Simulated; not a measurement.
**Molecular dynamics of Mo₆H₂S₁₃**

Input:

```yaml
crystal:
  lattice:
    - [5.473973, 0.0, 0.0]
    - [-2.736987, 12.396131, 0.0]
    - [0.0, 0.0, 18.297559]
  atoms:
    - { symbol: Mo, position: [0.2103646, 0.7540625, 0.0650166] }
    - { symbol: Mo, position: [0.2977604, 0.2621875, 0.1078449] }
    - { symbol: S, position: [0.0239439, 0.3812212, 0.0974804] }
    - { symbol: S, position: [0.6032148, 0.8730962, 0.0546521] }
    - { symbol: S, position: [0.9049102, 0.1431537, 0.1182094] }
    - { symbol: S, position: [0.484181, 0.6350287, 0.075381] }
    - { symbol: Mo, position: [0.7184895, 0.7703124, 0.1506732] }
    - { symbol: Mo, position: [0.8058854, 0.2784374, 0.1935016] }
    - { symbol: S, position: [0.5320689, 0.3974712, 0.1831371] }
    - { symbol: S, position: [0.1113398, 0.8893462, 0.1403088] }
    - { symbol: S, position: [0.4130352, 0.1594036, 0.203866] }
    - { symbol: S, position: [0.992306, 0.6512787, 0.1610377] }
    - { symbol: Mo, position: [0.2266145, 0.7865624, 0.2363299] }
    - { symbol: Mo, position: [0.3140103, 0.2946873, 0.2791583] }
    - { symbol: S, position: [0.0401939, 0.4137211, 0.2687938] }
    - { symbol: S, position: [0.6194647, 0.9055961, 0.2259655] }
    - { symbol: S, position: [0.9211601, 0.1756536, 0.2895227] }
    - { symbol: S, position: [0.500431, 0.6675286, 0.2466944] }
    - { symbol: S, position: [0.9757281, 0.3041485, 0.4878332] }
    - { symbol: H, position: [1.0079787, 0.2038013, 0.4987636] }
    - { symbol: H, position: [1.2180709, 0.3479462, 0.4987636] }
basis:
  ecutwfc: 420.0
kpoints:
  mp_grid: { grid: [2, 1, 1] }
hamiltonian:
  xc: pbesol
  pseudopotentials: { kind: paw, paw: { folder: soft_1 } }
scf:
  occupations: { method: fermi_dirac, width: 0.02 }
  lower_state_search: "off"
md:
  timestep: 0.5
  n_steps: 500
  ensemble: nve
  initial_velocities: zero
  seed: 427943
  initial_site_velocities:
    - { site: 18, velocity: [0.0, 0.0, -0.015051] }
    - { site: 19, velocity: [0.0, 0.0, -0.015051] }
    - { site: 20, velocity: [0.0, 0.0, -0.015051] }
  constraints: [{ sites: [0, 3, 5] }]
```

Command:

```bash
$ dft run input.yaml --threads 2 --pin off --max-ram 5120MiB --backend cpu --events-out ev --progress --plain --runs-dir out
```

It starts from an unrelaxed structure (largest force component 2.19 eV/Å).

Output, in part (step lines):

```
md step     0: t =     0.00 fs  T =   171.9 K  F+E_penalty+E_count = -40918.80215604 eV  E_kin = 0.400026 eV  conserved = -40918.40213022 eV  (13 SCF iters)
md step     1: t =     0.50 fs  T =   172.4 K  F+E_penalty+E_count = -40918.80321125 eV  E_kin = 0.401075 eV  conserved = -40918.40213600 eV  (5 SCF iters)
md step     2: t =     1.00 fs  T =   173.7 K  F+E_penalty+E_count = -40918.80623877 eV  E_kin = 0.404087 eV  conserved = -40918.40215184 eV  (6 SCF iters)
md step     3: t =     1.50 fs  T =   175.7 K  F+E_penalty+E_count = -40918.81098829 eV  E_kin = 0.408815 eV  conserved = -40918.40217351 eV  (6 SCF iters)
md step     4: t =     2.00 fs  T =   178.3 K  F+E_penalty+E_count = -40918.81711739 eV  E_kin = 0.414922 eV  conserved = -40918.40219536 eV  (6 SCF iters)
md step     5: t =     2.50 fs  T =   181.4 K  F+E_penalty+E_count = -40918.82427937 eV  E_kin = 0.422067 eV  conserved = -40918.40221203 eV  (2 SCF iters)
md step     6: t =     3.00 fs  T =   184.8 K  F+E_penalty+E_count = -40918.83220689 eV  E_kin = 0.429987 eV  conserved = -40918.40221994 eV  (3 SCF iters)
md step     7: t =     3.50 fs  T =   188.5 K  F+E_penalty+E_count = -40918.84076968 eV  E_kin = 0.438552 eV  conserved = -40918.40221794 eV  (3 SCF iters)
[... lines left out ...]
md step   500: t =   250.00 fs  T =   600.5 K  F+E_penalty+E_count = -40919.79955547 eV  E_kin = 1.397251 eV  conserved = -40918.40230443 eV  (7 SCF iters)
```

The steps, from the saved trajectory:

| time (fs) | T (K) | potential energy less start (eV) | conserved less start (meV/atom) |
| --- | --- | --- | --- |
| 0.0 | 172 | 0.000 | 0.00 |
| 8.0 | 244 | -0.168 | 0.00 |
| 16.0 | 415 | -0.565 | -0.01 |
| 24.0 | 582 | -0.955 | -0.01 |
| 32.0 | 672 | -1.165 | -0.01 |
| 40.0 | 721 | -1.277 | -0.01 |
| 48.0 | 788 | -1.434 | -0.01 |
| 56.0 | 835 | -1.543 | -0.01 |
| 64.0 | 815 | -1.497 | -0.01 |
| 72.0 | 742 | -1.326 | -0.01 |
| 80.0 | 662 | -1.141 | -0.01 |
| 88.0 | 542 | -0.862 | -0.01 |
| 96.0 | 407 | -0.546 | -0.01 |
| 104.0 | 294 | -0.284 | 0.00 |
| 112.0 | 263 | -0.213 | 0.00 |
| 120.0 | 351 | -0.417 | -0.01 |
| 128.0 | 505 | -0.775 | -0.01 |
| 136.0 | 619 | -1.039 | -0.01 |
| 144.0 | 633 | -1.074 | -0.01 |
| 152.0 | 562 | -0.908 | -0.01 |
| 160.0 | 516 | -0.801 | -0.01 |
| 168.0 | 530 | -0.833 | -0.01 |
| 176.0 | 583 | -0.957 | -0.01 |
| 184.0 | 637 | -1.083 | -0.01 |
| 192.0 | 661 | -1.138 | -0.01 |
| 200.0 | 648 | -1.107 | -0.01 |
| 208.0 | 593 | -0.979 | -0.01 |
| 216.0 | 529 | -0.830 | 0.00 |
| 224.0 | 512 | -0.791 | -0.01 |
| 232.0 | 528 | -0.828 | -0.01 |
| 240.0 | 545 | -0.868 | 0.00 |
| 248.0 | 587 | -0.965 | -0.01 |

All steps were run. The conserved energy stayed within 0.012 meV per atom of its start (net change -0.0083 meV per atom), so the integration is sound. A run of 0.25 ps of so small a system gives no equilibrium averages. Limits of this set-up: coarse k mesh, thin slab, slab without dipole correction, no dispersion correction for a molecule that may bind weakly, PAW files made for another functional.

Mean squared displacements from the first frame to the last: Mo 0.12 Å², S 0.23 Å², H 2.06 Å².

Last frame:

```xyz
21
Lattice="5.4740 0.0000 0.0000 -2.7370 12.3961 0.0000 0.0000 0.0000 18.2976" Properties=species:S:1:pos:R:3
Mo -0.912 9.348 1.190
Mo 0.797 3.417 1.951
S -1.012 4.642 1.207
S 0.912 10.823 1.000
S 4.899 1.632 2.020
S 0.912 7.872 1.379
Mo 2.113 9.528 2.788
Mo 3.942 3.550 3.313
S 1.889 4.982 3.346
S -1.821 11.228 2.522
S 2.076 1.952 3.392
S 3.721 7.845 2.885
Mo -0.821 9.674 4.013
Mo 0.511 3.589 4.670
S -0.932 5.346 4.552
S 0.989 11.159 4.254
S 4.888 1.692 4.765
S 0.972 8.207 4.579
S 5.097 4.232 8.004
H 5.422 3.781 9.245
H 5.166 5.531 8.395
```

Time of the run: 18 min on 2 threads of AMD EPYC 9R45 96-Core Processor (Zen 5) (shared host), peak memory 1.8 GiB.
